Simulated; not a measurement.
# Al₂O₃: a line through an energy map, part 2 of 2

How does the energy of Al2O3 (R3m, No. 160; 5 atoms in the cell) vary with lattice constant c, at lattice constant a (and b) = 2.805 Å?

DFT PBEsol, scalar-relativistic, plane waves, PAW. Earlier steps stand in the parts before.

## 10. The run at (2.805 Å, 18.360 Å)

Input file input.yaml:

```yaml
crystal:
  lattice:
    - [1.40235, 0.80964715, 6.1199333333]
    - [-1.40235, 0.80964715, 6.1199333333]
    - [0.0, -1.6192943, 6.1199333333]
  atoms:
    - { symbol: Al, position: [0.8070662345, 0.8070662345, 0.8070662345] }
    - { symbol: Al, position: [0.3067220637, 0.3067220637, 0.3067220637] }
    - { symbol: O, position: [0.9717869623, 0.9717869623, 0.9717869623] }
    - { symbol: O, position: [0.4178883852, 0.4178883852, 0.4178883852] }
    - { symbol: O, position: [0.1935353343, 0.1935353343, 0.1935353343] }
basis:
  ecutwfc: 520.0
kpoints:
  mp_grid: { grid: [9, 9, 9] }
hamiltonian:
  xc: pbesol
  pseudopotentials: { kind: paw, paw: { folder: soft_1 } }
scf:
  occupations: { method: gaussian, width: 0.05 }
output:
  forces: true
  stress: true
  eigenvalues: true
  write_density: true
  write_potential: true
  elf: true
  volumetric_format: npy
```

Run with:

```
dft run input.yaml --threads 1 --pin off --max-ram 2048MiB --backend cpu --events-out ev --progress --plain --runs-dir out
```

What it wrote (excerpt; [...] marks lines left out):

```text
[...]
SCF converged after 7 iterations
Free energy (F): -2737.883962 eV
[...]
E sigma→0 (E₀):  -2737.883962 eV
Fermi energy:    11.001838 eV
[...]
--- Forces (eV/Å), atoms counted from 1 ---
  atom   1  Al    -0.00000000    -0.00000000    -0.41359281
  atom   2  Al     0.00000000     0.00000000     0.35735594
  atom   3  O     -0.00000000     0.00000000    -0.09198343
  atom   4  O     -0.00000000    -0.00000000    -0.51654825
  atom   5  O      0.00000000     0.00000000     0.66476741
[...]
--- Stress (GPa, compression-positive) ---
       53.860641       0.000000       0.000000
        0.000000      53.860641       0.000000
        0.000000       0.000000     -12.466875
  P = ⅓ Tr σ = 31.7515 GPa (317.515 kbar)
--- Band table (eV; the first three rows and the last of 85) ---
  k-point 0: bands = ["-12.6389", "-10.0266", "-8.3853", "2.8371", "3.3197", "3.4505", "3.4505", "7.4149", "7.4149", "8.2736", "8.2736", "8.4027", "13.6010", "17.2983", "17.5637", "21.5204", "22.3771"]
[...]
```

Run time: 5.4 s. Hardware: 1 thread of Intel Xeon 6975P-C (Granite Rapids), shared host; peak memory 0.43 GiB.

Axes a, b and c in the maps are those of this run's conventional cell (a, b, c = 2.805, 2.805, 18.360 Å).

Density in a lattice plane of the grid's cell (edges 2.80 and 18.36 Å, at 0.000 of the third edge), which holds Al and O.

Values in e/Å³, 12 rows by 6 columns:
```
0.27 0.20 0.14 0.14 0.14 0.20
0.07 0.18 0.38 0.48 0.38 0.18
0.13 0.21 0.46 0.71 0.46 0.21
0.07 0.13 0.33 0.51 0.33 0.13
0.04 0.07 0.14 0.19 0.14 0.07
0.11 0.16 0.38 0.61 0.38 0.16
8.59 3.59 0.50 0.15 0.50 3.58
0.09 0.16 0.32 0.42 0.32 0.15
0.42 0.28 0.14 0.11 0.14 0.28
3.04 1.49 0.40 0.17 0.40 1.49
0.07 0.14 0.46 0.82 0.46 0.14
2.85 1.32 0.34 0.14 0.34 1.32
```
Columns run along the first of these edges and rows up along the second, over one cell in 6 and 12 even steps from the bottom left corner. Atoms in the plane (fractional): Al at (0.00, 0.81), Al at (0.00, 0.31), O at (0.00, 0.97), O at (0.00, 0.42), O at (0.00, 0.19).

ELF in the same plane.

Values, 12 rows by 6 columns:
```
0.42 0.21 0.08 0.14 0.08 0.21
0.02 0.18 0.54 0.56 0.54 0.17
0.09 0.27 0.64 0.73 0.64 0.27
0.04 0.13 0.47 0.63 0.47 0.13
0.02 0.04 0.08 0.10 0.08 0.04
0.05 0.12 0.54 0.80 0.54 0.12
0.22 0.76 0.62 0.09 0.62 0.76
0.02 0.06 0.46 0.64 0.46 0.06
0.74 0.40 0.08 0.08 0.08 0.40
0.75 0.81 0.53 0.09 0.53 0.81
0.03 0.15 0.63 0.81 0.63 0.14
0.81 0.81 0.46 0.06 0.46 0.81
```
Columns run along the first of these edges and rows up along the second, over one cell in 6 and 12 even steps from the bottom left corner. Atoms in the plane (fractional): Al at (0.00, 0.81), Al at (0.00, 0.31), O at (0.00, 0.97), O at (0.00, 0.42), O at (0.00, 0.19).

Both are smooth fields of the valence electrons: close to the nuclei they are not physical.

Outside the cores ELF peaks at 0.86 in the shell around O, 0.7 Å from O; 0.86 on the O–Al line, 0.7 Å from O.

That is 206 meV/atom from the zero.

## 11. The run at (2.805 Å, 18.706 Å)

Edit input.yaml of step 10 so:

```diff
@@ -2,5 +2,5 @@
   lattice:
-    - [1.40235, 0.80964715, 6.1199333333]
-    - [-1.40235, 0.80964715, 6.1199333333]
-    - [0.0, -1.6192943, 6.1199333333]
+    - [1.40235, 0.80964715, 6.2354]
+    - [-1.40235, 0.80964715, 6.2354]
+    - [0.0, -1.6192943, 6.2354]
   atoms:
@@ -24,5 +24 @@
   eigenvalues: true
-  write_density: true
-  write_potential: true
-  elf: true
-  volumetric_format: npy
```

Run with:

```
dft run input.yaml --threads 1 --pin off --max-ram 2048MiB --backend cpu --events-out ev --progress --plain --runs-dir out
```

What it wrote (excerpt; [...] marks lines left out):

```text
Warning: <dir> the record states the generating functional pbe (its physics header spells it `PBE`), which answers neither for hamiltonian.xc's functional nor for the pbesol family's — results may be inconsistent (PPs are generated against a specific XC)
[...]
Warning: RAYON_NUM_THREADS=1 ignored (pool sized by the plan → 1); use --threads N
[...]
[... 4 set-up lines as earlier in the session ...]
[...]
Crystal: 5 atoms, lattice volume = 42.478 Å³
Basis set: ecut = 520 eV, 1133 PW (Γ), FFT grids on a1−a3, a2−a3, a3, exchange–correlation on 48×48×96 points (8 copies of the dense FFT grid, shifted against one another)
Bands: 17, of which v1, the nominal top of the filled ones, is band 12 counted from 1 (11 counted from 0)
[... 1 set-up line as earlier in the session ...]
Space group: R3m (ITA 160), of the structure as read, at distance tolerance 3.5e-5 Å
[...]
SCF iter   7: F=-2737.803288 eV  HF=-2737.803288 eV  |F-HF|=5.66e-8  |Δ(HF+E_count)|=   3.14e-7  Δρ=1.65e-5  dr2=7.59e-8  ethr=4.17e-10  ⟨swp⟩=4.1  Hψ=6985  notcnv=0
[...]
SCF converged after 7 iterations
Free energy (F): -2737.803288 eV
[...]
E sigma→0 (E₀):  -2737.803288 eV
Fermi energy:    10.636340 eV
[...]
--- Forces (eV/Å), atoms counted from 1 ---
  atom   1  Al    -0.00000000    -0.00000000    -0.43302139
  atom   2  Al     0.00000000     0.00000000     0.39597246
  atom   3  O     -0.00000000    -0.00000000    -0.10291598
  atom   4  O     -0.00000000    -0.00000000    -0.35483101
  atom   5  O      0.00000000     0.00000000     0.49478935
[...]
--- Stress (GPa, compression-positive) ---
       51.525725       0.000000       0.000000
        0.000000      51.525725      -0.000000
        0.000000      -0.000000     -20.258000
  P = ⅓ Tr σ = 27.5978 GPa (275.978 kbar)
--- Band table (eV; the first three rows and the last of 85) ---
  k-point 0: bands = ["-13.0027", "-10.1401", "-8.5213", "2.4774", "3.0326", "3.0326", "3.1436", "7.3490", "7.3490", "8.0945", "8.1626", "8.1626", "13.1097", "16.9128", "17.3289", "20.8623"]
[...]
```

Run time: 3.5 s. Hardware: 1 thread of Intel Xeon 6975P-C (Granite Rapids), shared host; peak memory 0.43 GiB.

On the map this point reads 223 meV/atom.

## 12. What came out

What follows sums up all 2 parts.

| lattice constant c (Å) | step | energy (meV/atom) | slope (meV/atom per Å) | pressure (GPa) | band gap on the k-mesh (eV) | largest force on an atom (eV/Å) |
| --- | --- | --- | --- | --- | --- | --- |
| 15.935 | 3 | 383 | −214 | 79.9 | 6.08 | 0.57 |
| 16.281 | 5 | 317 | −165 | 70.3 | 6.00 | 0.81 |
| 16.628 | – | 268 | −121 | 61.8 | 5.91 | 0.94 |
| 16.974 | 6 | 233 | −82 | 54.3 | 5.79 | 0.99 |
| 17.321 | 7 | 210 | −48 | 47.6 | 5.67 | 0.98 |
| 17.667 | 8 | 199 | −17 | 41.7 | 5.53 | 0.92 |
| 18.013 | 9 | 198 | 11 | 36.4 | 5.37 | 0.81 |
| 18.360 | 10 | 206 | 35 | 31.8 | 5.20 | 0.67 |
| 18.706 | 11 | 223 | 57 | 27.6 | 4.95 | 0.49 |

Energies count from the relaxed crystal. Rows without a step come from runs not printed here or follow by symmetry. Slopes come from the forces (and the stress, where the cell changes), not from differences of energies.

```tsv
run	outcome
step 4, run with mp_grid.shift [0.5, 0.5, 0.5], xc revpbe (against step 3)	converged; the pressure goes from 79.9 to 92.6 GPa; the gap on the mesh goes from 6.08 to 6.36 eV
```

**Reading.** The lowest point of the line is at 18.013 Å, 198 meV/atom from the zero. A fit to energies and slopes at the lowest point and its two neighbours puts the minimum at 17.8748 Å, with a curvature of about 79 meV/atom per Å². The highest point computed, at 15.935 Å, lies 184 meV/atom above the lowest. This is one cut through a surface in two coordinates; the map's lowest point lies off it.

These are semilocal Kohn-Sham gaps, which aren't the measured quantity. Such gaps usually fall short of the measured ones.
